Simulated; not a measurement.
**Cd3Ag: single points about a listed cell**

A set of self-consistent runs on Cd3Ag under moves of single atoms, random distortions, further strains and shifts, distortions that keep the symmetry, other functionals, to map its energy surface near the listed cell.

Computed with an electronic-structure code (DFT PBEsol, scalar-relativistic, plane waves, PAW, unless a step's input says otherwise).

## Step 1: The structure to begin with

It takes space group P-6m2 (No. 187, hexagonal). Conventional cell: a = 3.105 Å, b = 3.105 Å, c = 9.646 Å, α = 90.00°, β = 90.00°, γ = 120.00°. Cd (site symmetry -6m2) has 12 Cd at 3.10 to 3.11 Å as nearest neighbours. Cd (site symmetry 3m) is surrounded by 3 Ag at 2.91 Å and 9 Cd at 3.10 to 3.11 Å. Ag (site symmetry -6m2) is surrounded by 6 Cd at 2.91 Å and 6 Ag at 3.11 Å.

Coordinates:

```cif
data_structure
_symmetry_space_group_name_H-M 'P-6m2'
_symmetry_Int_Tables_number 187
_cell_length_a 3.1050
_cell_length_b 3.1050
_cell_length_c 9.6463
_cell_angle_alpha 90.000
_cell_angle_beta 90.000
_cell_angle_gamma 120.000
_cell_volume 80.54
loop_
_atom_site_label
_atom_site_type_symbol
_atom_site_symmetry_multiplicity
_atom_site_Wyckoff_symbol
_atom_site_fract_x
_atom_site_fract_y
_atom_site_fract_z
_atom_site_occupancy
Cd1 Cd 1 b 0.00000 0.00000 0.50000 1
Cd2 Cd 2 i 0.66667 0.33333 0.23781 1
Ag1 Ag 1 a 0.00000 0.00000 0.00000 1
```

The structure comes from the Materials Project (structure only).

## Step 2: Random moves and strain, cell strained

Against the listed cell: strain xx, yy, zz, yz, xz, xy = -0.4, -0.5, +1.0, +0.3, -0.1, -0.5 %; atoms moved by 0.15 Å root mean square, at most 0.19 Å.

input.yaml

```yaml
crystal:
  lattice:
    - [3.0912587819, -0.0151835184, -0.0029187132]
    - [-1.5587787037, 2.6836785661, 0.0103869063]
    - [-0.0090675602, 0.0320258511, 9.7464696963]
  atoms:
    - { symbol: Cd, position: [0.0282570176, 0.0622531398, 0.5014824274] }
    - { symbol: Cd, position: [0.6584161149, 0.3015150586, 0.2490058954] }
    - { symbol: Cd, position: [0.6515648047, 0.2801280928, 0.7498890223] }
    - { symbol: Ag, position: [-0.0049064566, 0.02276665, -0.0003783818] }
basis:
  ecutwfc: 420
kpoints:
  mp_grid: { grid: [14, 14, 4] }
hamiltonian:
  xc: pbesol
scf:
  occupations: { method: gaussian, width: 0.1 }
output:
  forces: true
  stress: true
  eigenvalues: true
```

What it wrote, shortened:

```text
Warning: RAYON_NUM_THREADS=1 ignored (pool sized by the plan → 1); use --threads N
[...]
Pseudopotentials: kind: paw
Pseudopotential: Cd, paw, valence charge 20, recommended cutoff 420 eV (normal), Cd.paw
Pseudopotential: Ag, paw, valence charge 19, recommended cutoff 420 eV (normal), Ag.paw
Functional definition: PBEsol
[...]
Crystal: 4 atoms, lattice volume = 80.625 Å³
Basis set: ecut = 420 eV, 1579 PW (Γ), exchange–correlation on 48×48×144 points (8 copies of the dense FFT grid, shifted against one another)
Bands: 48, of which v1, the nominal top of the filled ones, is band 40 counted from 1 (39 counted from 0)
Symmetry: 1 space group operations
Space group: P1 (ITA 1), of the structure as read, at distance tolerance 4.3e-5 Å
k-points: 396 of 784 (time reversal used)
[...]
SCF iter   1: F=—  HF=-32074.481762 eV  |F-HF|=—  |Δ(HF+E_count)|=         —  Δρ=7.01e-3  dr2=3.53e-2  ethr=1.77e-3  ⟨swp⟩=6.5  Hψ=65820  notcnv=0  defer=131
[...]
SCF iter   8: F=-32074.471358 eV  HF=-32074.471358 eV  |F-HF|=2.26e-8  |Δ(HF+E_count)|=   4.75e-8  Δρ=2.60e-6  dr2=2.59e-8  ethr=1.27e-10  ⟨swp⟩=8.1  Hψ=70526  notcnv=0
[...]
SCF converged after 8 iterations
Free energy (F): -32074.471358 eV
[...]
E sigma→0 (E₀):  -32074.469306 eV
Entropy (-TS):   -0.004104 eV (-1.026 meV/atom)
Fermi energy:    15.366855 eV
[...]
--- Forces (eV/Å), atoms counted from 1 ---
  atom   1  Cd     0.04190809    -0.14103103    -0.10416885
  atom   2  Cd    -0.05198170     0.10217951    -0.45423572
  atom   3  Cd    -0.07295494     0.13435909     0.54382512
  atom   4  Ag     0.08302880    -0.09550628     0.01458100
[...]
--- Stress (GPa, compression-positive) ---
       -2.492197       0.246823       0.065323
        0.246823      -2.544943      -0.099016
        0.065323      -0.099016      -3.444386
  P = ⅓ Tr σ = -2.8272 GPa (-28.272 kbar)
--- Band table (eV; the first three rows and the last of 396) ---
[...]
```

Run time: 33 s. Hardware: 1 thread of an x86-64 CPU, shared host; peak memory 1.2 GiB.

## Step 3: A single atom displaced

What differs from the listed cell: atom 2 (Cd) moved by 0.09 Å.

input.yaml

```yaml
crystal:
  lattice:
    - [3.1050139939, 0.0, 0.0]
    - [-1.552506997, 2.6890209979, 0.0]
    - [0.0, 0.0, 9.64634068]
  atoms:
    - { symbol: Cd, position: [0.0, 0.0, 0.5] }
    - { symbol: Cd, position: [0.6500861939, 0.3216859684, 0.2458420013] }
    - { symbol: Cd, position: [0.66666667, 0.33333333, 0.76219006] }
    - { symbol: Ag, position: [0.0, 0.0, 0.0] }
basis:
  ecutwfc: 420
kpoints:
  mp_grid: { grid: [15, 15, 4] }
hamiltonian:
  xc: pbesol
scf:
  occupations: { method: gaussian, width: 0.1 }
output:
  forces: true
  stress: true
  eigenvalues: true
  populations: true
```

What it wrote, shortened:

```text
Warning: RAYON_NUM_THREADS=1 ignored (pool sized by the plan → 1); use --threads N
[...]
[... 4 set-up lines as earlier in the session ...]
[...]
Crystal: 4 atoms, lattice volume = 80.542 Å³
Basis set: ecut = 420 eV, 1569 PW (Γ), exchange–correlation on 48×48×144 points (8 copies of the dense FFT grid, shifted against one another)
Bands: 48, of which v1, the nominal top of the filled ones, is band 40 counted from 1 (39 counted from 0)
[... 2 set-up lines as earlier in the session ...]
k-points: 451 of 900 (time reversal used)
[...]
SCF converged after 8 iterations
Free energy (F): -32074.550519 eV
[...]
E sigma→0 (E₀):  -32074.548673 eV
Entropy (-TS):   -0.003691 eV (-0.923 meV/atom)
Fermi energy:    15.271875 eV
[...]
--- Forces (eV/Å), atoms counted from 1 ---
  atom   1  Cd    -0.01209110    -0.01058461     0.15268840
  atom   2  Cd     0.03020059     0.02653965    -0.36209696
  atom   3  Cd    -0.00095328    -0.00089838     0.04366980
  atom   4  Ag    -0.01715623    -0.01505659     0.16573666
[...]
--- Stress (GPa, compression-positive) ---
       -2.624023       0.018110       0.022139
        0.018110      -2.656417       0.019536
        0.022139       0.019536      -3.385141
  P = ⅓ Tr σ = -2.8885 GPa (-28.885 kbar)
--- Band table (eV; the first three rows and the last of 451) ---
[...]
--- Löwdin populations: 4 sites ---
  site symbol       q [e]
     0     Cd     19.4618
     1     Cd     19.4008
     2     Cd     19.3965
     3     Ag     19.0410
  spilling = 0.021517 (of n_electrons = 79.000000)
```

Run time: 46 s. Hardware: 1 thread of an x86-64 CPU, shared host; peak memory 1.2 GiB.

Site by site:

```
atom  Löwdin electrons
 Cd1             19.46
 Cd2             19.40
 Cd3             19.40
 Ag4             19.04
```

The Löwdin counts miss 1.70 of the 79 electrons, which the atomic orbitals do not span, so they are no charges.

Sizes of the forces (eV/Å): Cd1 0.15, Cd2 0.36, Cd3 0.04, Ag4 0.17.

## Step 4: A distortion of lower symmetry

The change: strain xx, yy, zz, yz, xz, xy = +4.9, -0.3, -2.0, +0.0, +0.0, -3.4 %; atoms moved by 0.15 Å root mean square, at most 0.19 Å.

input.yaml

```yaml
crystal:
  lattice:
    - [3.2564144762, -0.1043905705, 0.0]
    - [-1.7186121241, 2.7336601341, 0.0]
    - [0.0, 0.0, 9.4565971588]
  atoms:
    - { symbol: Cd, position: [0.0349625632, 0.0058306644, 0.5] }
    - { symbol: Cd, position: [0.6139736606, 0.3131471424, 0.2418924619] }
    - { symbol: Cd, position: [0.6139736606, 0.3131471424, 0.7581075381] }
    - { symbol: Ag, position: [0.0704234557, 0.0345417108, 0.0] }
basis:
  ecutwfc: 420
kpoints:
  mp_grid: { grid: [14, 14, 4] }
hamiltonian:
  xc: pbesol
scf:
  occupations: { method: gaussian, width: 0.1 }
output:
  forces: true
  stress: true
  eigenvalues: true
```

What it wrote, shortened:

```text
Warning: RAYON_NUM_THREADS=1 ignored (pool sized by the plan → 1); use --threads N
[...]
[... 4 set-up lines as earlier in the session ...]
[...]
Crystal: 4 atoms, lattice volume = 82.485 Å³
Basis set: ecut = 420 eV, 1615 PW (Γ), exchange–correlation on 48×48×128 points (8 copies of the dense FFT grid, shifted against one another)
Bands: 48, of which v1, the nominal top of the filled ones, is band 40 counted from 1 (39 counted from 0)
Symmetry: 2 space group operations
Space group: Pm (ITA 6), of the structure as read, at distance tolerance 4.4e-5 Å
k-points: 300 of 784 (time reversal used)
[...]
SCF iter   1: F=—  HF=-32074.375775 eV  |F-HF|=—  |Δ(HF+E_count)|=         —  Δρ=6.95e-3  dr2=3.43e-2  ethr=1.77e-3  ⟨swp⟩=6.5  Hψ=49776  notcnv=0  defer=102
[...]
SCF iter   8: F=-32074.365857 eV  HF=-32074.365857 eV  |F-HF|=6.42e-9  |Δ(HF+E_count)|=   2.14e-8  Δρ=2.32e-6  dr2=9.00e-9  ethr=1.27e-10  ⟨swp⟩=7.6  Hψ=52160  notcnv=0
[...]
SCF converged after 8 iterations
Free energy (F): -32074.365857 eV
[...]
E sigma→0 (E₀):  -32074.363003 eV
Entropy (-TS):   -0.005708 eV (-1.427 meV/atom)
Fermi energy:    14.860236 eV
[...]
--- Forces (eV/Å), atoms counted from 1 ---
  atom   1  Cd    -0.14569276    -0.10423924     0.00000000
  atom   2  Cd     0.33567389     0.18692808    -0.03473796
  atom   3  Cd     0.33567389     0.18692808     0.03473796
  atom   4  Ag    -0.52565803    -0.26961913     0.00000000
[...]
--- Stress (GPa, compression-positive) ---
       -3.892418       1.935067       0.000000
        1.935067      -2.747733       0.000000
        0.000000       0.000000      -0.782763
  P = ⅓ Tr σ = -2.4743 GPa (-24.743 kbar)
--- Band table (eV; the first three rows and the last of 300) ---
[...]
```

Wall time 25 s (1 thread of an x86-64 CPU, shared host); peak memory 0.98 GiB.

## Step 5: A distortion that keeps the symmetry

Against the listed cell: strain xx, yy, zz, yz, xz, xy = -3.7, -3.7, -0.7, +0.0, +0.0, +0.0 %; atoms moved by 0.10 Å root mean square, at most 0.14 Å.

input.yaml

```yaml
crystal:
  lattice:
    - [2.9908736795, 0.0, 0.0]
    - [-1.4954368398, 2.590172586, 0.0]
    - [0.0, 0.0, 9.581131417]
  atoms:
    - { symbol: Cd, position: [0.0, 0.0, 0.5] }
    - { symbol: Cd, position: [0.66666667, 0.33333333, 0.2231493178] }
    - { symbol: Cd, position: [0.66666667, 0.33333333, 0.7768506822] }
    - { symbol: Ag, position: [0.0, 0.0, 0.0] }
basis:
  ecutwfc: 420
kpoints:
  mp_grid: { grid: [15, 15, 6] }
hamiltonian:
  xc: pbesol
scf:
  occupations: { method: gaussian, width: 0.1 }
output:
  forces: true
  stress: true
  eigenvalues: true
```

What it wrote, shortened:

```text
Warning: RAYON_NUM_THREADS=1 ignored (pool sized by the plan → 1); use --threads N
[...]
[... 4 set-up lines as earlier in the session ...]
[...]
Crystal: 4 atoms, lattice volume = 74.224 Å³
Basis set: ecut = 420 eV, 1401 PW (Γ), exchange–correlation on 40×40×144 points (8 copies of the dense FFT grid, shifted against one another)
Bands: 48, of which v1, the nominal top of the filled ones, is band 40 counted from 1 (39 counted from 0)
Symmetry: 12 space group operations
Space group: P-6m2 (ITA 187), of the structure as read, at distance tolerance 4.2e-5 Å
k-points: 108 of 1350 (time reversal used)
[...]
SCF iter   1: F=—  HF=-32074.401837 eV  |F-HF|=—  |Δ(HF+E_count)|=         —  Δρ=7.22e-3  dr2=5.66e-2  ethr=1.77e-3  ⟨swp⟩=6.7  Hψ=18043  notcnv=0  defer=39
[...]
SCF iter   8: F=-32074.389010 eV  HF=-32074.389010 eV  |F-HF|=1.99e-8  |Δ(HF+E_count)|=   6.15e-8  Δρ=3.99e-6  dr2=2.64e-8  ethr=1.27e-10  ⟨swp⟩=8.7  Hψ=19644  notcnv=0
[...]
SCF converged after 8 iterations
Free energy (F): -32074.389010 eV
[...]
E sigma→0 (E₀):  -32074.386137 eV
Entropy (-TS):   -0.005745 eV (-1.436 meV/atom)
Fermi energy:    17.144368 eV
[...]
--- Forces (eV/Å), atoms counted from 1 ---
  atom   1  Cd    -0.00000000     0.00000000     0.00000000
  atom   2  Cd     0.00000000    -0.00000000     1.01955675
  atom   3  Cd     0.00000000    -0.00000000    -1.01955675
  atom   4  Ag    -0.00000000     0.00000000     0.00000000
[...]
--- Stress (GPa, compression-positive) ---
        5.987778      -0.000000       0.000000
       -0.000000       5.987778       0.000000
        0.000000       0.000000       6.217184
  P = ⅓ Tr σ = 6.0642 GPa (60.642 kbar)
--- Band table (eV; the first three rows and the last of 108) ---
[...]
```

Wall time 8.5 s (1 thread of an x86-64 CPU, shared host); peak memory 0.54 GiB.

## Step 6: A distortion that keeps the symmetry

What differs from the listed cell: strain xx, yy, zz, yz, xz, xy = +2.7, +2.7, +1.2, +0.0, +0.0, +0.0 %; atoms moved by 0.06 Å root mean square, at most 0.08 Å.

input.yaml

```yaml
crystal:
  lattice:
    - [3.1890356726, 0.0, 0.0]
    - [-1.5945178363, 2.7617859061, 0.0]
    - [0.0, 0.0, 9.7626755486]
  atoms:
    - { symbol: Cd, position: [0.0, 0.0, 0.5] }
    - { symbol: Cd, position: [0.66666667, 0.33333333, 0.2290135667] }
    - { symbol: Cd, position: [0.66666667, 0.33333333, 0.7709864333] }
    - { symbol: Ag, position: [0.0, 0.0, 0.0] }
basis:
  ecutwfc: 420
kpoints:
  mp_grid: { grid: [15, 15, 6] }
hamiltonian:
  xc: pbesol
scf:
  occupations: { method: gaussian, width: 0.1 }
output:
  forces: true
  stress: true
  eigenvalues: true
```

What it wrote, shortened:

```text
Warning: RAYON_NUM_THREADS=1 ignored (pool sized by the plan → 1); use --threads N
[...]
[... 4 set-up lines as earlier in the session ...]
[...]
Crystal: 4 atoms, lattice volume = 85.984 Å³
Basis set: ecut = 420 eV, 1701 PW (Γ), exchange–correlation on 48×48×144 points (8 copies of the dense FFT grid, shifted against one another)
Bands: 48, of which v1, the nominal top of the filled ones, is band 40 counted from 1 (39 counted from 0)
[... 1 set-up line as earlier in the session ...]
Space group: P-6m2 (ITA 187), of the structure as read, at distance tolerance 4.4e-5 Å
k-points: 108 of 1350 (time reversal used)
[...]
SCF iter   1: F=—  HF=-32074.418409 eV  |F-HF|=—  |Δ(HF+E_count)|=         —  Δρ=6.88e-3  dr2=3.62e-2  ethr=1.77e-3  ⟨swp⟩=6.7  Hψ=18180  notcnv=0  defer=42
[...]
SCF iter   8: F=-32074.407929 eV  HF=-32074.407929 eV  |F-HF|=2.30e-9  |Δ(HF+E_count)|=   1.17e-8  Δρ=2.29e-6  dr2=4.85e-9  ethr=1.27e-10  ⟨swp⟩=7.6  Hψ=19052  notcnv=0
[...]
SCF converged after 8 iterations
Free energy (F): -32074.407929 eV
[...]
E sigma→0 (E₀):  -32074.405396 eV
Entropy (-TS):   -0.005065 eV (-1.266 meV/atom)
Fermi energy:    14.138189 eV
[...]
--- Forces (eV/Å), atoms counted from 1 ---
  atom   1  Cd     0.00000000     0.00000000     0.00000000
  atom   2  Cd     0.00000000    -0.00000000     0.22161450
  atom   3  Cd     0.00000000    -0.00000000    -0.22161450
  atom   4  Ag    -0.00000000    -0.00000000     0.00000000
[...]
--- Stress (GPa, compression-positive) ---
       -5.308536       0.000000       0.000000
        0.000000      -5.308536       0.000000
        0.000000       0.000000      -5.395276
  P = ⅓ Tr σ = -5.3374 GPa (-53.374 kbar)
--- Band table (eV; the first three rows and the last of 108) ---
[...]
```

It took 9.4 s on 1 thread of an x86-64 CPU, shared host; peak memory 0.59 GiB.

## Step 7: Another functional, on a distorted cell: LDA

What differs from the listed cell: strain xx, yy, zz, yz, xz, xy = -3.6, -3.6, -3.6, +0.0, +0.0, +0.0 %.

input.yaml

```yaml
crystal:
  lattice:
    - [2.9922709358, 0.0, 0.0]
    - [-1.4961354679, 2.5913826455, 0.0]
    - [0.0, 0.0, 9.2960820499]
  atoms:
    - { symbol: Cd, position: [0.0, 0.0, 0.5] }
    - { symbol: Cd, position: [0.66666667, 0.33333333, 0.23780994] }
    - { symbol: Cd, position: [0.66666667, 0.33333333, 0.76219006] }
    - { symbol: Ag, position: [0.0, 0.0, 0.0] }
basis:
  ecutwfc: 420
kpoints:
  mp_grid: { grid: [15, 15, 6] }
hamiltonian:
  xc: lda
scf:
  occupations: { method: gaussian, width: 0.1 }
output:
  forces: true
  stress: true
  eigenvalues: true
  populations: true
```

What it wrote, shortened:

```text
Warning: RAYON_NUM_THREADS=1 ignored (pool sized by the plan → 1); use --threads N
[...]
[... 3 set-up lines as earlier in the session ...]
Functional definition: SPW92
[...]
Crystal: 4 atoms, lattice volume = 72.083 Å³
Basis set: ecut = 420 eV, 1375 PW (Γ)
Bands: 48, of which v1, the nominal top of the filled ones, is band 40 counted from 1 (39 counted from 0)
[... 2 set-up lines as earlier in the session ...]
k-points: 108 of 1350 (time reversal used)
[...]
SCF iter   1: F=—  HF=-31811.989587 eV  |F-HF|=—  |Δ(HF+E_count)|=         —  Δρ=1.13e-2  dr2=6.71e-2  ethr=1.77e-3  ⟨swp⟩=6.7  Hψ=18130  notcnv=0  defer=39
[...]
SCF iter   8: F=-31811.968564 eV  HF=-31811.968564 eV  |F-HF|=8.11e-9  |Δ(HF+E_count)|=   1.39e-8  Δρ=2.74e-6  dr2=1.06e-8  ethr=1.27e-10  ⟨swp⟩=7.8  Hψ=19366  notcnv=0
[...]
SCF converged after 8 iterations
Free energy (F): -31811.968564 eV
[...]
E sigma→0 (E₀):  -31811.966839 eV
Entropy (-TS):   -0.003450 eV (-0.863 meV/atom)
Fermi energy:    17.483239 eV
[...]
--- Forces (eV/Å), atoms counted from 1 ---
  atom   1  Cd     0.00000000    -0.00000000     0.00000000
  atom   2  Cd     0.00000000     0.00000000     0.15695127
  atom   3  Cd    -0.00000000     0.00000000    -0.15695127
  atom   4  Ag     0.00000000    -0.00000000     0.00000000
[...]
--- Stress (GPa, compression-positive) ---
        3.029678       0.000000       0.000000
        0.000000       3.029678       0.000000
        0.000000       0.000000       2.131790
  P = ⅓ Tr σ = 2.7304 GPa (27.304 kbar)
--- Band table (eV; the first three rows and the last of 108) ---
[...]
--- Löwdin populations: 4 sites ---
  site symbol       q [e]
     0     Cd     19.4429
     1     Cd     19.3758
     2     Cd     19.3758
     3     Ag     19.0391
  spilling = 0.022359 (of n_electrons = 79.000000)
```

Run time: 9.6 s. Hardware: 1 thread of an x86-64 CPU, shared host; peak memory 0.52 GiB.

Per atom:

```csv
atom,Löwdin electrons
Cd1,19.44
Cd2,19.38
Cd3,19.38
Ag4,19.04
```

The Löwdin counts miss 1.77 of the 79 electrons, which the atomic orbitals do not span, so they are no charges.

## Step 8: Results

| step | case | energy (meV/atom) | pressure (GPa) | largest force (eV/Å) | gap on the mesh (eV) |
| --- | --- | --- | --- | --- | --- |
| 2 | random moves and strain, cell strained | +0.0 | -2.8 | 0.56 | 0.00 |
| 3 | a single atom displaced | -19.8* | -2.9 | 0.36 | 0.00 |
| 4 | a distortion of lower symmetry | +26.6 | -2.5 | 0.59 | 0.00 |
| 5 | a distortion that keeps the symmetry | +20.8* | 6.1 | 1.02 | 0.00 |
| 6 | a distortion that keeps the symmetry | +16.0* | -5.3 | 0.22 | 0.00 |
| 7 | another functional, on a distorted cell: LDA | n/a | 2.7 | 0.16 | 0.00 |

Energies are counted from step 2, with the smearing taken to zero; a star marks another k mesh, which can shift energies by itself, so starred rows don't rank against the others. Other atoms or functionals have another zero of energy (n/a). A gap of 0.00 means none on the mesh at this level.

Among the distorted cells of the listed formula and level the largest force, 1.02 eV/Å, comes in step 5, shared by 2 atoms. The pressure is 6.1 GPa in the smallest cell and -5.3 GPa in the largest; between them shape and moved atoms count too. The distorted cells of the listed formula and level show no gap on the mesh.
